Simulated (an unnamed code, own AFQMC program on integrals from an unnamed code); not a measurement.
# AlGe+ (triplet): quantum Monte Carlo beside coupled cluster, cc-pVDZ

Aim: compute AlGe+ (triplet) with auxiliary-field quantum Monte Carlo on the same integrals as coupled cluster, and set the energies side by side.

Program: unnamed code, Gaussian basis, and an in-house AFQMC program on its integrals; all values are calculated. Level of theory: cc-pVDZ, frozen cores. These are calculated values, not measurements.

To be run: Full CI; PBE (unrestricted); r2SCAN (unrestricted); PBE0 (unrestricted); B3LYP (unrestricted); wB97M-V (unrestricted); B2PLYP (unrestricted); CCSD(T) on UHF; Full CI; Full CI (quintet); CCSDT(Q) on UHF; CCSD(T) on UHF; MP2 on UHF; PBE (unrestricted); r2SCAN (unrestricted); PBE0 (unrestricted); B3LYP (unrestricted); wB97M-V (unrestricted); B2PLYP (unrestricted); Phaseless AFQMC, CISD trial on UHF; Phaseless AFQMC, single-determinant trial on UHF; Free-projection AFQMC, CISD trial on UHF.

2 further runs of the same task are left out: 2 that didn't finish.

## (1) The geometry

The geometry is a PBE0/def2-TZVP stationary point (not a proven minimum) of the parent state, kept for this charge and spin. No spin-orbit coupling is included. The filled d shell of Ge may be among the frozen orbitals whatever the setting's name suggests; the logs give the count.

2 atoms, charge 1, spin multiplicity 3.

Atoms are counted from 1 here; the program's logs count them from 0.

No contacts short enough for the rule that draws bonds.

Coordinates:

```xyz
2

Ge    0.0000    0.0000    0.0000
Al    0.0000    0.0000    3.1299
```

## (2) Full CI

in.yaml reads:

```yaml
crystal:
  periodic: [false, false, false]
  atoms:
    - {symbol: Ge, position_ang: [0.000000, 0.000000, 0.000000]}
    - {symbol: Al, position_ang: [0.000000, 0.000000, 3.129900]}
basis:
  gaussian: {orbitals: cc-pVDZ}
total_charge: 1
magnetization: {spin_polarized: false, initial_magnetization: 2}
correlation: {method: fci, electrons: outside_noble_gas}
```

Started as:

```console
dft run in.yaml --threads 1 --pin off --events-out ev --progress --plain --max-ram 1843MiB
```

Standard output:

```text
Functional definition: HF
  name "HF"
  cite "Fock, Z. Phys. 61, 126 (1930) doi:10.1007/BF01340294"
  parent pbe
  exchange = exact_x
  correlation = 0
847 factors; integrals over basis functions are off by at most 1.2e-7 eV
mean field evaluation 1: about -63047.8284 eV, gradient 4.7e0 eV
mean field evaluation 2: about -63047.8492 eV, gradient 4.7e0 eV
mean field evaluation 4: about -63048.1198 eV, gradient 6.3e-1 eV
mean field evaluation 8: about -63048.1283 eV, gradient 3.0e-3 eV
mean field evaluation 16: about -63044.8225 eV, gradient 7.7e0 eV
mean field evaluation 32: about -63048.1268 eV, gradient 6.8e-2 eV
mean field evaluation 64: about -63047.5640 eV, gradient 4.3e-1 eV
mean field evaluation 96: about -63047.5107 eV, gradient 9.5e-3 eV
mean field -63048.12830668 eV, -2316.9759797142 hartree, gradient 5.8e-6 eV, S^2 2.000000; 11 other end points of the search recorded, 0 dependent functions left out
mean field evaluation 128: about -63048.2861 eV, gradient 3.0e-1 eV
mean field evaluation 160: about -63048.2922 eV, gradient 1.3e-1 eV
determinant -63048.12830668 eV, -2316.9759797142 hartree, with singles and doubles -63050.98949165 eV, -2317.0811263224 hartree
determinant -63047.51070692 eV, -2316.9532833416 hartree, with singles and doubles -63050.38040758 eV, -2317.0587428958 hartree
19 core orbitals not correlated: weight in the atoms' cores, before any rotation towards them, 1.000 or more for the frozen orbitals, at most 0.000 for the correlated occupied ones
reference -63048.12830668 eV, -2316.9759797142 hartree; 4, 2 occupied and 22, 24 virtual orbitals, 847 factors
state -63051.07559378 eV, -2317.0842905173 hartree
Total energy: -63051.07559378 eV, -2317.0842905173 hartree
```

It took 15 s on 1 thread of Arm Neoverse V2, shared host; peak memory 0.25 GiB.

From the report: 1,689,856 determinants, symmetry B1.

## (3) PBE (unrestricted)

in.yaml, as its differences from that of step 2:

```diff
@@ -8,3 +8,4 @@
 total_charge: 1
-magnetization: {spin_polarized: false, initial_magnetization: 2}
-correlation: {method: fci, electrons: outside_noble_gas}
+magnetization: {spin_polarized: true, initial_magnetization: 2}
+hamiltonian: {xc: {name: PBE}}
+output: {orbitals: {seedname: orbitals}}
```

The command is unchanged.

Standard output, cut to the lines that bear on the results:

```text
Functional definition: PBE
  name "PBE"
  cite "Perdew, Burke & Ernzerhof, Phys. Rev. Lett. 77, 3865 (1996) doi:10.1103/PhysRevLett.77.3865"
  parent pbe
[...]
511 factors; integrals over basis functions are off by at most 9.9e-4 eV
[...]
mean field -63092.78458890 eV, -2318.6170678168 hartree, gradient 1.2e-5 eV, S^2 2.004968; 12 other end points of the search recorded, 0 dependent functions left out
reference -63092.78462311 eV, -2318.6170690741 hartree; 23, 21 occupied and 22, 24 virtual orbitals, 511 factors
Total energy: -63092.78462311 eV, -2318.6170690741 hartree
```

It took 5 s on 1 thread of Arm Neoverse V2, shared host.

From the report: ⟨S²⟩ of the determinant 2.005 (pure triplet: 2.00).

## (4) r2SCAN (unrestricted)

in.yaml, as its differences from that of step 3:

```diff
@@ -9,3 +9,2 @@
 magnetization: {spin_polarized: true, initial_magnetization: 2}
-hamiltonian: {xc: {name: PBE}}
-output: {orbitals: {seedname: orbitals}}
+hamiltonian: {xc: {name: r2SCAN}}
```

Same command.

Standard output, cut to the lines that bear on the results:

```text
Functional definition: r2SCAN
  name "r2SCAN"
  cite "Furness, Kaplan, Ning, Perdew & Sun, J. Phys. Chem. Lett. 11, 8208 (2020) doi:10.1021/acs.jpclett.0c02405"
  cite "Furness, Kaplan, Ning, Perdew & Sun, J. Phys. Chem. Lett. 11, 9248 (2020) doi:10.1021/acs.jpclett.0c03077"
  parent r2scan
[...]
511 factors; integrals over basis functions are off by at most 9.9e-4 eV
[...]
mean field -63103.62045729 eV, -2319.0152786352 hartree, gradient 6.2e-6 eV, S^2 2.015527; 8 other end points of the search recorded, 0 dependent functions left out
reference -63103.62047002 eV, -2319.0152791029 hartree; 23, 21 occupied and 22, 24 virtual orbitals, 511 factors
Total energy: -63103.62047002 eV, -2319.0152791029 hartree
```

Run time: 7 s. Hardware: 1 thread of Arm Neoverse V2, shared host.

From the report: ⟨S²⟩ of the determinant 2.016 (pure triplet: 2.00).

## (5) PBE0 (unrestricted)

in.yaml, as its differences from that of step 4:

```diff
@@ -9,2 +9,3 @@
 magnetization: {spin_polarized: true, initial_magnetization: 2}
-hamiltonian: {xc: {name: r2SCAN}}
+hamiltonian: {xc: {name: PBE0}}
+output: {orbitals: {seedname: orbitals}}
```

Launched as before.

Standard output:

```text
Functional definition: PBE0
  name "PBE0"
  cite "Adamo & Barone, J. Chem. Phys. 110, 6158 (1999) doi:10.1063/1.478522"
  cite "Perdew, Burke & Ernzerhof, Phys. Rev. Lett. 77, 3865 (1996) doi:10.1103/PhysRevLett.77.3865"
  parent pbe
  parameter a = 0.25
  parameter kappa = 0.804
  parameter beta = 0.06672455060314922
  exchange = (1 - a)*pbe_x(kappa = kappa, mu = beta*pi^2/3) + a*exact_x
  correlation = pbe_c(beta = beta)
511 factors; integrals over basis functions are off by at most 9.9e-4 eV
mean field evaluation 1: about -63094.0445 eV, gradient 6.9e0 eV
mean field evaluation 2: about -63093.9977 eV, gradient 7.4e0 eV
mean field evaluation 4: about -63094.7505 eV, gradient 3.3e-1 eV
mean field evaluation 8: about -63094.7569 eV, gradient 1.8e-2 eV
mean field evaluation 16: about -63094.7569 eV, gradient 1.1e-5 eV
mean field -63094.75688450 eV, -2318.6895483430 hartree, gradient 1.1e-5 eV, S^2 2.010712; 1 other end points of the search recorded, 0 dependent functions left out
reference -63094.75690996 eV, -2318.6895492789 hartree; 23, 21 occupied and 22, 24 virtual orbitals, 511 factors
Total energy: -63094.75690996 eV, -2318.6895492789 hartree
```

Wall time 1.6 s (1 thread of Arm Neoverse V2, shared host).

From the report: ⟨S²⟩ of the determinant 2.011 (pure triplet: 2.00).

## (6) B3LYP (unrestricted)

in.yaml, as its differences from that of step 5:

```diff
@@ -9,3 +9,2 @@
 magnetization: {spin_polarized: true, initial_magnetization: 2}
-hamiltonian: {xc: {name: PBE0}}
-output: {orbitals: {seedname: orbitals}}
+hamiltonian: {xc: {name: B3LYP}}
```

Same command.

Standard output, cut to the lines that bear on the results:

```text
Functional definition: B3LYP
  name "B3LYP"
  cite "Stephens, Devlin, Chabalowski & Frisch, J. Phys. Chem. 98, 11623 (1994) doi:10.1021/j100096a001"
  cite "Becke, Phys. Rev. A 38, 3098 (1988) doi:10.1103/PhysRevA.38.3098"
  cite "Lee, Yang & Parr, Phys. Rev. B 37, 785 (1988) doi:10.1103/PhysRevB.37.785"
  cite "Vosko, Wilk & Nusair, Can. J. Phys. 58, 1200 (1980) doi:10.1139/p80-159"
[...]
511 factors; integrals over basis functions are off by at most 9.9e-4 eV
[...]
mean field -63106.90434703 eV, -2319.1359593572 hartree, gradient 7.2e-6 eV, S^2 2.006578; 2 other end points of the search recorded, 0 dependent functions left out
reference -63106.90454221 eV, -2319.1359665301 hartree; 23, 21 occupied and 22, 24 virtual orbitals, 511 factors
Total energy: -63106.90454221 eV, -2319.1359665301 hartree
```

It took 2.1 s on 1 thread of Arm Neoverse V2, shared host.

From the report: ⟨S²⟩ of the determinant 2.007 (pure triplet: 2.00).

## (7) wB97M-V (unrestricted)

in.yaml, as its differences from that of step 6:

```diff
@@ -9,2 +9,3 @@
 magnetization: {spin_polarized: true, initial_magnetization: 2}
-hamiltonian: {xc: {name: B3LYP}}
+hamiltonian: {xc: {name: wB97M-V}}
+output: {orbitals: {seedname: orbitals}}
```

The command is unchanged.

Standard output, cut to the lines that bear on the results:

```text
Functional definition: wB97M-V
  name "wB97M-V"
  cite "Mardirossian & Head-Gordon, J. Chem. Phys. 144, 214110 (2016) doi:10.1063/1.4952647"
  cite "Becke, J. Chem. Phys. 107, 8554 (1997) doi:10.1063/1.475007"
  cite "Vydrov & Van Voorhis, J. Chem. Phys. 133, 244103 (2010) doi:10.1063/1.3521275"
  # Of w^i u^j: cxij and so on, Table III.
[...]
  gx(w, u) = 1 - cx + cx01*u + cx10*w
  gss(w, u) = css00 + css04*u^4 + css10*w + css20*w^2 + css43*w^4*u^3
  gos(w, u) = cos00 + cos10*w + (cos20 + cos21*u)*w^2 + (cos60 + cos61*u)*w^6
[...]
      + integral(e_c_pw_mod_opposite_spin*gos(b97_w_opposite, b97_u_opposite)) + vv10(b, c)
511 factors; integrals over basis functions are off by at most 9.9e-4 eV
146 factors; integrals over basis functions are off by at most 1.2e-5 eV
[...]
mean field -63101.81429355 eV, -2318.9489033421 hartree, gradient 1.4e-5 eV, S^2 2.007023; 1 other end points of the search recorded, 0 dependent functions left out
reference -63101.81432722 eV, -2318.9489045795 hartree; 23, 21 occupied and 22, 24 virtual orbitals, 511 factors
Total energy: -63101.81432722 eV, -2318.9489045795 hartree
```

Wall time 7.5 s (1 thread of Arm Neoverse V2, shared host).

From the report: ⟨S²⟩ of the determinant 2.007 (pure triplet: 2.00).

## (8) B2PLYP (unrestricted)

in.yaml, as its differences from that of step 7:

```diff
@@ -9,3 +9,3 @@
 magnetization: {spin_polarized: true, initial_magnetization: 2}
-hamiltonian: {xc: {name: wB97M-V}}
-output: {orbitals: {seedname: orbitals}}
+hamiltonian: {xc: {name: B2PLYP}}
+correlation: {electrons: outside_noble_gas}
```

Same command.

Standard output, cut to the lines that bear on the results:

```text
Functional definition: B2PLYP
  name "B2PLYP"
  cite "Grimme, J. Chem. Phys. 124, 034108 (2006) doi:10.1063/1.2148954"
  cite "Becke, Phys. Rev. A 38, 3098 (1988) doi:10.1103/PhysRevA.38.3098"
  cite "Lee, Yang & Parr, Phys. Rev. B 37, 785 (1988) doi:10.1103/PhysRevB.37.785"
[...]
511 factors; integrals over basis functions are off by at most 9.9e-4 eV
[...]
mean field -63089.97303217 eV, -2318.5137450126 hartree, gradient 2.5e-6 eV, S^2 2.017003; 2 other end points of the search recorded, 0 dependent functions left out
19 core orbitals not correlated: weight in the atoms' cores, before any rotation towards them, 1.000 or more for the frozen orbitals, at most 0.000 for the correlated occupied ones
reference -63089.97315536 eV, -2318.5137495396 hartree; 4, 2 occupied and 22, 24 virtual orbitals, 511 factors
second order -2.52328213 eV of doubles, -0.00000000 eV of singles
Total energy: -63090.65444153 eV, -2318.5387863448 hartree
```

Run time: 2 s. Hardware: 1 thread of Arm Neoverse V2, shared host.

From the report: ⟨S²⟩ of the determinant 2.017 (pure triplet: 2.00).

## (9) CCSD(T) on UHF

in.yaml, as its differences from that of step 8:

```diff
@@ -9,3 +9,2 @@
 magnetization: {spin_polarized: true, initial_magnetization: 2}
-hamiltonian: {xc: {name: B2PLYP}}
-correlation: {electrons: outside_noble_gas}
+correlation: {method: ccsd_t, electrons: outside_noble_gas, hamiltonian_folder: ham}
```

The command is unchanged.

Standard output, cut to the lines that bear on the results:

```text
Functional definition: HF
  name "HF"
  cite "Fock, Z. Phys. 61, 126 (1930) doi:10.1007/BF01340294"
  parent pbe
[...]
511 factors; integrals over basis functions are off by at most 9.9e-4 eV
[...]
mean field -63048.29282798 eV, -2316.9820257606 hartree, gradient 2.8e-6 eV, S^2 2.045893; 13 other end points of the search recorded, 0 dependent functions left out
determinant -63048.29282798 eV, -2316.9820257606 hartree, with singles and doubles -63051.00112983 eV, -2317.0815540177 hartree
determinant -63047.62340486 eV, -2316.9574249147 hartree, with singles and doubles -63050.39081382 eV, -2317.0591253180 hartree
determinant -63045.98747912 eV, -2316.8973057523 hartree, with singles and doubles -63048.53787115 eV, -2316.9910309311 hartree
determinant -63045.39726128 eV, -2316.8756156471 hartree, with singles and doubles -63048.52095011 eV, -2316.9904090943 hartree
19 core orbitals not correlated: weight in the atoms' cores, before any rotation towards them, 1.000 or more for the frozen orbitals, at most 0.000 for the correlated occupied ones
reference -63048.29282798 eV, -2316.9820257606 hartree; 4, 2 occupied and 22, 24 virtual orbitals, 511 factors
second order -1.89181836 eV of doubles, -0.00000000 eV of singles
cycle   1  -2.70781628 eV  change    4.9e-4 eV  update   9.6e-4
[...]
cycle   7  -2.70763358 eV  change   -2.7e-6 eV  update   3.9e-6
perturbative correction -0.05739460 eV, -0.0021092126 hartree
Total energy: -63051.05785616 eV, -2317.0836386719 hartree
```

Wall time 3 s (1 thread of Arm Neoverse V2, shared host).

From the report: ⟨S²⟩ of the determinant 2.046 (pure triplet: 2.00); correlation -2.7650 eV; T1 0.024; largest double amplitude 0.08.

This run also writes the integrals to the folder ham.

## (10) Full CI

in.yaml reads:

```yaml
hamiltonian:
  integrals:
    folder: ../ham
correlation: {method: fci}
```

Same command.

Standard output:

```text
Functional definition: HF
  name "HF"
  cite "Fock, Z. Phys. 61, 126 (1930) doi:10.1007/BF01340294"
  parent pbe
  exchange = exact_x
  correlation = 0
reference -63048.29282798 eV, -2316.9820257606 hartree; 4, 2 occupied and 22, 24 virtual orbitals, 511 factors
state -63051.08282896 eV, -2317.0845564054 hartree
Total energy: -63051.08282896 eV, -2317.0845564054 hartree
```

It took 78 s on 1 thread of Arm Neoverse V2, shared host; peak memory 0.28 GiB.

From the report: 1,214,836 determinants.

## (11) Full CI (quintet)

in.yaml reads:

```yaml
crystal:
  periodic: [false, false, false]
  atoms:
    - {symbol: Ge, position_ang: [0.000000, 0.000000, 0.000000]}
    - {symbol: Al, position_ang: [0.000000, 0.000000, 3.129900]}
basis:
  gaussian: {orbitals: cc-pVDZ}
total_charge: 1
magnetization: {spin_polarized: false, initial_magnetization: 4}
correlation: {method: fci, electrons: outside_noble_gas}
```

Launched as before.

Standard output, cut to the lines that bear on the results:

```text
Functional definition: HF
  name "HF"
  cite "Fock, Z. Phys. 61, 126 (1930) doi:10.1007/BF01340294"
  parent pbe
[...]
847 factors; integrals over basis functions are off by at most 1.3e-7 eV
[...]
mean field -63045.25010057 eV, -2316.8702075906 hartree, gradient 2.4e-6 eV, S^2 6.000000; 13 other end points of the search recorded, 0 dependent functions left out
[...]
determinant -63045.25010057 eV, -2316.8702075906 hartree, with singles and doubles -63047.42712698 eV, -2316.9502118354 hartree
determinant -63044.90911918 eV, -2316.8576767555 hartree, with singles and doubles -63046.78716196 eV, -2316.9266935549 hartree
determinant -63044.84087428 eV, -2316.8551688017 hartree, with singles and doubles -63047.42507791 eV, -2316.9501365337 hartree
determinant -63045.25010057 eV, -2316.8702075906 hartree, with singles and doubles -63047.44747112 eV, -2316.9509594687 hartree
determinant -63044.84087428 eV, -2316.8551688017 hartree, with singles and doubles -63047.43176780 eV, -2316.9503823826 hartree
19 core orbitals not correlated: weight in the atoms' cores, before any rotation towards them, 1.000 or more for the frozen orbitals, at most 0.000 for the correlated occupied ones
reference -63045.25010057 eV, -2316.8702075906 hartree; 5, 1 occupied and 21, 25 virtual orbitals, 847 factors
state -63047.72813702 eV, -2316.9612737504 hartree
Total energy: -63047.72813702 eV, -2316.9612737504 hartree
```

It took 29 s on 1 thread of Arm Neoverse V2, shared host.

From the report: 429,776 determinants, symmetry A2.

## (12) CCSDT(Q) on UHF

in.yaml, as its differences from that of step 11:

```diff
@@ -8,3 +8,3 @@
 total_charge: 1
-magnetization: {spin_polarized: false, initial_magnetization: 4}
-correlation: {method: fci, electrons: outside_noble_gas}
+magnetization: {spin_polarized: true, initial_magnetization: 2}
+correlation: {method: ccsdt_q, electrons: outside_noble_gas}
```

Launched as before.

Standard output, cut to the lines that bear on the results:

```text
Functional definition: HF
  name "HF"
  cite "Fock, Z. Phys. 61, 126 (1930) doi:10.1007/BF01340294"
  parent pbe
[...]
847 factors; integrals over basis functions are off by at most 1.2e-7 eV
[...]
mean field -63048.29283491 eV, -2316.9820260153 hartree, gradient 2.2e-6 eV, S^2 2.045893; 14 other end points of the search recorded, 0 dependent functions left out
determinant -63048.29283491 eV, -2316.9820260153 hartree, with singles and doubles -63051.00114118 eV, -2317.0815544350 hartree
determinant -63047.62341642 eV, -2316.9574253392 hartree, with singles and doubles -63050.39082797 eV, -2317.0591258381 hartree
determinant -63045.98749619 eV, -2316.8973063799 hartree, with singles and doubles -63048.53788522 eV, -2316.9910314479 hartree
determinant -63045.39727041 eV, -2316.8756159824 hartree, with singles and doubles -63048.52098386 eV, -2316.9904103343 hartree
19 core orbitals not correlated: weight in the atoms' cores, before any rotation towards them, 1.000 or more for the frozen orbitals, at most 0.000 for the correlated occupied ones
reference -63048.29283491 eV, -2316.9820260153 hartree; 4, 2 occupied and 22, 24 virtual orbitals, 847 factors
second order -1.89183238 eV of doubles, -0.00000000 eV of singles
cycle   1  -2.41137519 eV  change   -5.2e-1 eV  update   8.2e-2
[...]
cycle  17  -2.78666034 eV  change   -1.8e-8 eV  update   6.5e-7
perturbative correction -0.00267937 eV, -0.0000984650 hartree
Total energy: -63051.08217463 eV, -2317.0845323591 hartree
```

Wall time 7 s (1 thread of Arm Neoverse V2, shared host).

From the report: ⟨S²⟩ of the determinant 2.046 (pure triplet: 2.00); correlation -2.7893 eV; T1 0.027; largest double amplitude 0.09.

## (13) CCSD(T) on UHF

in.yaml reads:

```yaml
crystal:
  periodic: [false, false, false]
  atoms:
    - {symbol: Ge, position_ang: [0.000000, 0.000000, 0.000000]}
    - {symbol: Al, position_ang: [0.000000, 0.000000, 3.129900]}
basis:
  gaussian: {orbitals: def2-TZVPP}
total_charge: 1
magnetization: {spin_polarized: true, initial_magnetization: 2}
correlation: {method: ccsd_t, electrons: outside_noble_gas}
```

The command is unchanged.

Standard output, cut to the lines that bear on the results:

```text
Functional definition: HF
  name "HF"
  cite "Fock, Z. Phys. 61, 126 (1930) doi:10.1007/BF01340294"
  parent pbe
[...]
582 factors; integrals over basis functions are off by at most 7.5e-4 eV
[...]
mean field -63049.15962578 eV, -2317.0138799923 hartree, gradient 6.7e-6 eV, S^2 2.047746; 14 other end points of the search recorded, 0 dependent functions left out
determinant -63049.15962578 eV, -2317.0138799923 hartree, with singles and doubles -63052.23935101 eV, -2317.1270578069 hartree
determinant -63048.48251577 eV, -2316.9889966581 hartree, with singles and doubles -63051.60599059 eV, -2317.1037822405 hartree
determinant -63046.86644107 eV, -2316.9296070082 hartree, with singles and doubles -63049.73220413 eV, -2317.0349218582 hartree
determinant -63046.24773318 eV, -2316.9068699128 hartree, with singles and doubles -63049.73438605 eV, -2317.0350020424 hartree
determinant -63049.15962578 eV, -2317.0138799923 hartree, with singles and doubles -63052.16251056 eV, -2317.1242339724 hartree
determinant -63048.48251577 eV, -2316.9889966581 hartree, with singles and doubles -63051.54021683 eV, -2317.1013650997 hartree
determinant -63046.86644107 eV, -2316.9296070082 hartree, with singles and doubles -63049.68212843 eV, -2317.0330816102 hartree
determinant -63046.24773318 eV, -2316.9068699128 hartree, with singles and doubles -63049.66695214 eV, -2317.0325238918 hartree
19 core orbitals not correlated: weight in the atoms' cores, before any rotation towards them, 1.000 or more for the frozen orbitals, at most 0.000 for the correlated occupied ones
reference -63049.15962578 eV, -2317.0138799923 hartree; 4, 2 occupied and 67, 69 virtual orbitals, 582 factors
second order -2.26829071 eV of doubles, -0.00000000 eV of singles
cycle   1  -3.00264049 eV  change    2.4e-4 eV  update   9.8e-4
[...]
cycle   7  -3.00264999 eV  change   -4.5e-6 eV  update   4.3e-6
perturbative correction -0.09640995 eV, -0.0035430004 hartree
Total energy: -63052.25868573 eV, -2317.1277683446 hartree
```

Wall time 17 s (1 thread of Arm Neoverse V2, shared host); peak memory 0.3 GiB.

From the report: ⟨S²⟩ of the determinant 2.048 (pure triplet: 2.00); correlation -3.0991 eV; T1 0.024; largest double amplitude 0.08.

(Continued in part 2 of 2.)
